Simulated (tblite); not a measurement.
# NO (nitric oxide): GFN2-xTB

Aim: the electronic atomisation energy of NO (nitric oxide) at GFN2-xTB, from 3 runs. 

The results are computed with tblite 0.8.0.

9 further runs of the same task are left out: 9 set aside as unsound or not needed.

**Measured values to compare with.**

NIST CCCBDB quotes, for the gas: dipole moment 0.15 D.

The runs below are set against these values where they give the same quantity.

### 1 Starting point

NO: 2 atoms, total charge 0, spin state doublet. SMILES: `[N]=O`. The shape was relaxed beforehand at GFN2-xTB.

Bond lengths: N1–O2 1.156 Å.

### 2 The harmonic vibrations at GFN2-xTB

Contents of start.xyz:

```xyz
2

N     -0.490413     0.179516    -0.247417
O      0.490413    -0.179516     0.247417
```

Contents of job.py:

```python
import json
import numpy as np
from tblite.interface import Calculator
from tblite.interface import symbols_to_numbers
from ase.data import atomic_masses

symbols = list(map(str, np.loadtxt("start.xyz", skiprows=2, usecols=0, dtype=str, ndmin=1)))
numbers = np.array(symbols_to_numbers(symbols))
positions = np.loadtxt("start.xyz", skiprows=2, usecols=(1, 2, 3), ndmin=2) / 0.5291772

xtb = Calculator("GFN2-xTB", numbers, positions, charge=0, uhf=1)
xtb.set("verbosity", 0)
xtb.set("accuracy", 0.01)
xtb.add("spin-polarization", 1.0)
res = xtb.singlepoint()
h = 0.005  # bohr
n = positions.size
H, D = np.zeros((n, n)), np.zeros((n, 3))
for a in range(n):
    g, d = [], []
    for sign in (1, -1):
        x = positions.ravel().copy()
        x[a] += sign * h
        xtb.update(x.reshape(-1, 3))
        y = xtb.singlepoint()
        g.append(y.get('gradient').ravel())
        d.append(y.get('dipole'))
    H[a], D[a] = (g[0] - g[1]) / (2 * h), (d[0] - d[1]) / (2 * h)
mass = np.repeat(atomic_masses[numbers], 3)
H = (H + H.T) / 2 / np.sqrt(np.outer(mass, mass))
# project out translations and rotations
com = positions - atomic_masses[numbers] @ positions / atomic_masses[numbers].sum()
T = [np.tile(v, len(numbers)) for v in np.eye(3)] + [np.cross(com, v).ravel() for v in np.eye(3)]
U, sv, _ = np.linalg.svd((np.array(T) * np.sqrt(mass)).T)
Q = U[:, (sv > 1e-3 * sv.max()).sum():]
w, V = np.linalg.eigh(Q.T @ H @ Q)
freq = np.sign(w) * np.sqrt(np.abs(w)) * 5140.487
inten = (((Q @ V).T / np.sqrt(mass)) @ D) ** 2
inten = inten.sum(axis=1) * 974.88
print(f"E = {res.get('energy'):.8f} Eh, max gradient {np.abs(res.get('gradient')).max():.2e} Eh/bohr")
print("mode   frequency/cm^-1   IR/(km/mol)")
for i, (v, s) in enumerate(zip(freq, inten), 1):
    print(f"{i:4d} {v:14.2f} {s:14.3f}")
zpe = freq[freq > 0].sum() / 2 / 219474.63
print(f"imaginary modes: {(freq < -10).sum()}, zero-point energy {zpe:.6f} Eh = {zpe * 27.211386:.4f} eV")
out = {k: np.asarray(res.get(k)).tolist() for k in ("energy", "gradient", "charges", "dipole", "orbital-energies", "orbital-occupations")}
out.update(symbols=symbols, positions=(positions * 0.529177210903).tolist(), frequencies=freq.tolist(), intensities=inten.tolist(), zpe=zpe)
json.dump(out, open("results.json", "w"))
```

The run is started by

```console
$ python job.py
```

The program printed:

```text
E = -6.83554186 Eh, max gradient 9.72e-06 Eh/bohr
mode   frequency/cm^-1   IR/(km/mol)
   1        1947.79         22.600
imaginary modes: 0, zero-point energy 0.004437 Eh = 0.1207 eV
```

It took 0.18 s on 1 thread of Arm Neoverse V1, shared host.

### 3 The N atom: a single-point energy at GFN2-xTB

Contents of xtb_job.py:

```python
import json
import numpy as np
from tblite.interface import Calculator

symbols = ["N"]
numbers = np.array([7])
positions = np.array([  # bohr
    [0.000000, 0.000000, 0.000000],
])

calc = Calculator("GFN2-xTB", numbers, positions, charge=0, uhf=3)
calc.set("accuracy", 0.1)
calc.add("spin-polarization", 1.0)
result = calc.singlepoint()

print(f"total energy: {result.get('energy') * 627.5095:.8f} kcal/mol")
eps = np.atleast_2d(result.get("orbital-energies")) * 27.211386
occ = np.atleast_2d(result.get("orbital-occupations"))
filled = occ.sum(axis=0) if eps.shape[0] == 1 else occ[0]
homo = np.nonzero(filled > 0.5)[0].max()
print("  MO   occupation   energy/eV")
for i in range(max(0, homo - 4), min(eps.shape[1], homo + 5)):
    print(f"{i + 1:4d} {filled[i]:10.4f} {eps[0, i]:12.4f}")
mu = result.get("dipole") * 2.541746
print(f"|mu|: {np.linalg.norm(mu):.4f} D, components " + " ".join(f"{c:.4f}" for c in mu))
q = result.get("charges")
print("Charges:", " ".join(f"{s}{i + 1}={c:+.4f}" for i, (s, c) in enumerate(zip(symbols, q))))
out = {k: np.asarray(result.get(k)).tolist() for k in ("energy", "gradient", "charges", "dipole", "orbital-energies", "orbital-occupations")}
out.update(symbols=symbols, positions=(positions * 0.529177210903).tolist())
json.dump(out, open("results.json", "w"))
```

Run the same way, it converges to -2.72035 Eh (log not shown).

### 4 The O atom: a single-point energy at GFN2-xTB

Contents of job.py:

```python
import json
import numpy as np
from tblite.interface import Calculator

symbols = ["O"]
numbers = np.array([8])
positions = np.array([  # bohr
    [0.000000, 0.000000, 0.000000],
])

calculator = Calculator("GFN2-xTB", numbers, positions, charge=0, uhf=2)
calculator.set("accuracy", 0.1)
calculator.add("spin-polarization", 1.0)
wfn = calculator.singlepoint()

print(f"E(total): {wfn.get('energy') * 627.5095:.8f} kcal/mol")
eps = np.atleast_2d(wfn.get("orbital-energies")) * 27.211386
occ = np.atleast_2d(wfn.get("orbital-occupations"))
filled = occ.sum(axis=0) if eps.shape[0] == 1 else occ[0]
homo = np.nonzero(filled > 0.5)[0].max()
print("  MO   occupation   energy/eV")
for i in range(max(0, homo - 4), min(eps.shape[1], homo + 5)):
    print(f"{i + 1:4d} {filled[i]:10.4f} {eps[0, i]:12.4f}")
mu = wfn.get("dipole") * 2.541746
print(f"Dipole moment: {np.linalg.norm(mu):.4f} D, components " + " ".join(f"{c:.4f}" for c in mu))
q = wfn.get("charges")
print("Charges:", " ".join(f"{s}{i + 1}={c:+.4f}" for i, (s, c) in enumerate(zip(symbols, q))))
out = {k: np.asarray(wfn.get(k)).tolist() for k in ("energy", "gradient", "charges", "dipole", "orbital-energies", "orbital-occupations")}
out.update(symbols=symbols, positions=(positions * 0.529177210903).tolist())
json.dump(out, open("results.json", "w"))
```

Run the same way, it converges to -3.82331 Eh (log not shown).

### 5 Outcome

Level: GFN2-xTB.

| quantity | value |
| --- | --- |
| molecule: total energy | -6.83554 Eh |
| molecule: dipole moment | 0.14 D |
| molecule: HOMO energy (as the program lists it) | -10.08 eV |
| molecule: LUMO energy (as the program lists it) | -10.08 eV |
| molecule: largest force on an atom | 0.001 eV/Å |
| molecule: harmonic wavenumber | 1948 cm⁻¹ |
| molecule: zero-point energy | 11.7 kJ/mol |
| N atom: total energy | -2.72035 Eh |
| N atom: dipole moment | 0.00 D |
| N atom: HOMO energy (as the program lists it) | -14.75 eV |
| N atom: largest force on an atom | 0.000 eV/Å |
| O atom: total energy | -3.82331 Eh |
| O atom: dipole moment | 0.00 D |
| O atom: HOMO energy (as the program lists it) | -17.02 eV |
| O atom: largest force on an atom | 0.000 eV/Å |
| electronic atomisation energy | 7.943 eV |

Taking the molecule apart into free atoms costs 7.94 eV (766 kJ/mol), before zero-point energy and without spin-orbit coupling. Tight-binding and semi-empirical models aren't fitted to free atoms, so this value can be far from the true one. The one mode (molecule) is real, so the shape is a minimum at this level. Experiment gives 0.15 D for the dipole moment (NIST CCCBDB), so the computed value is 0.01 D (7 %) too low.
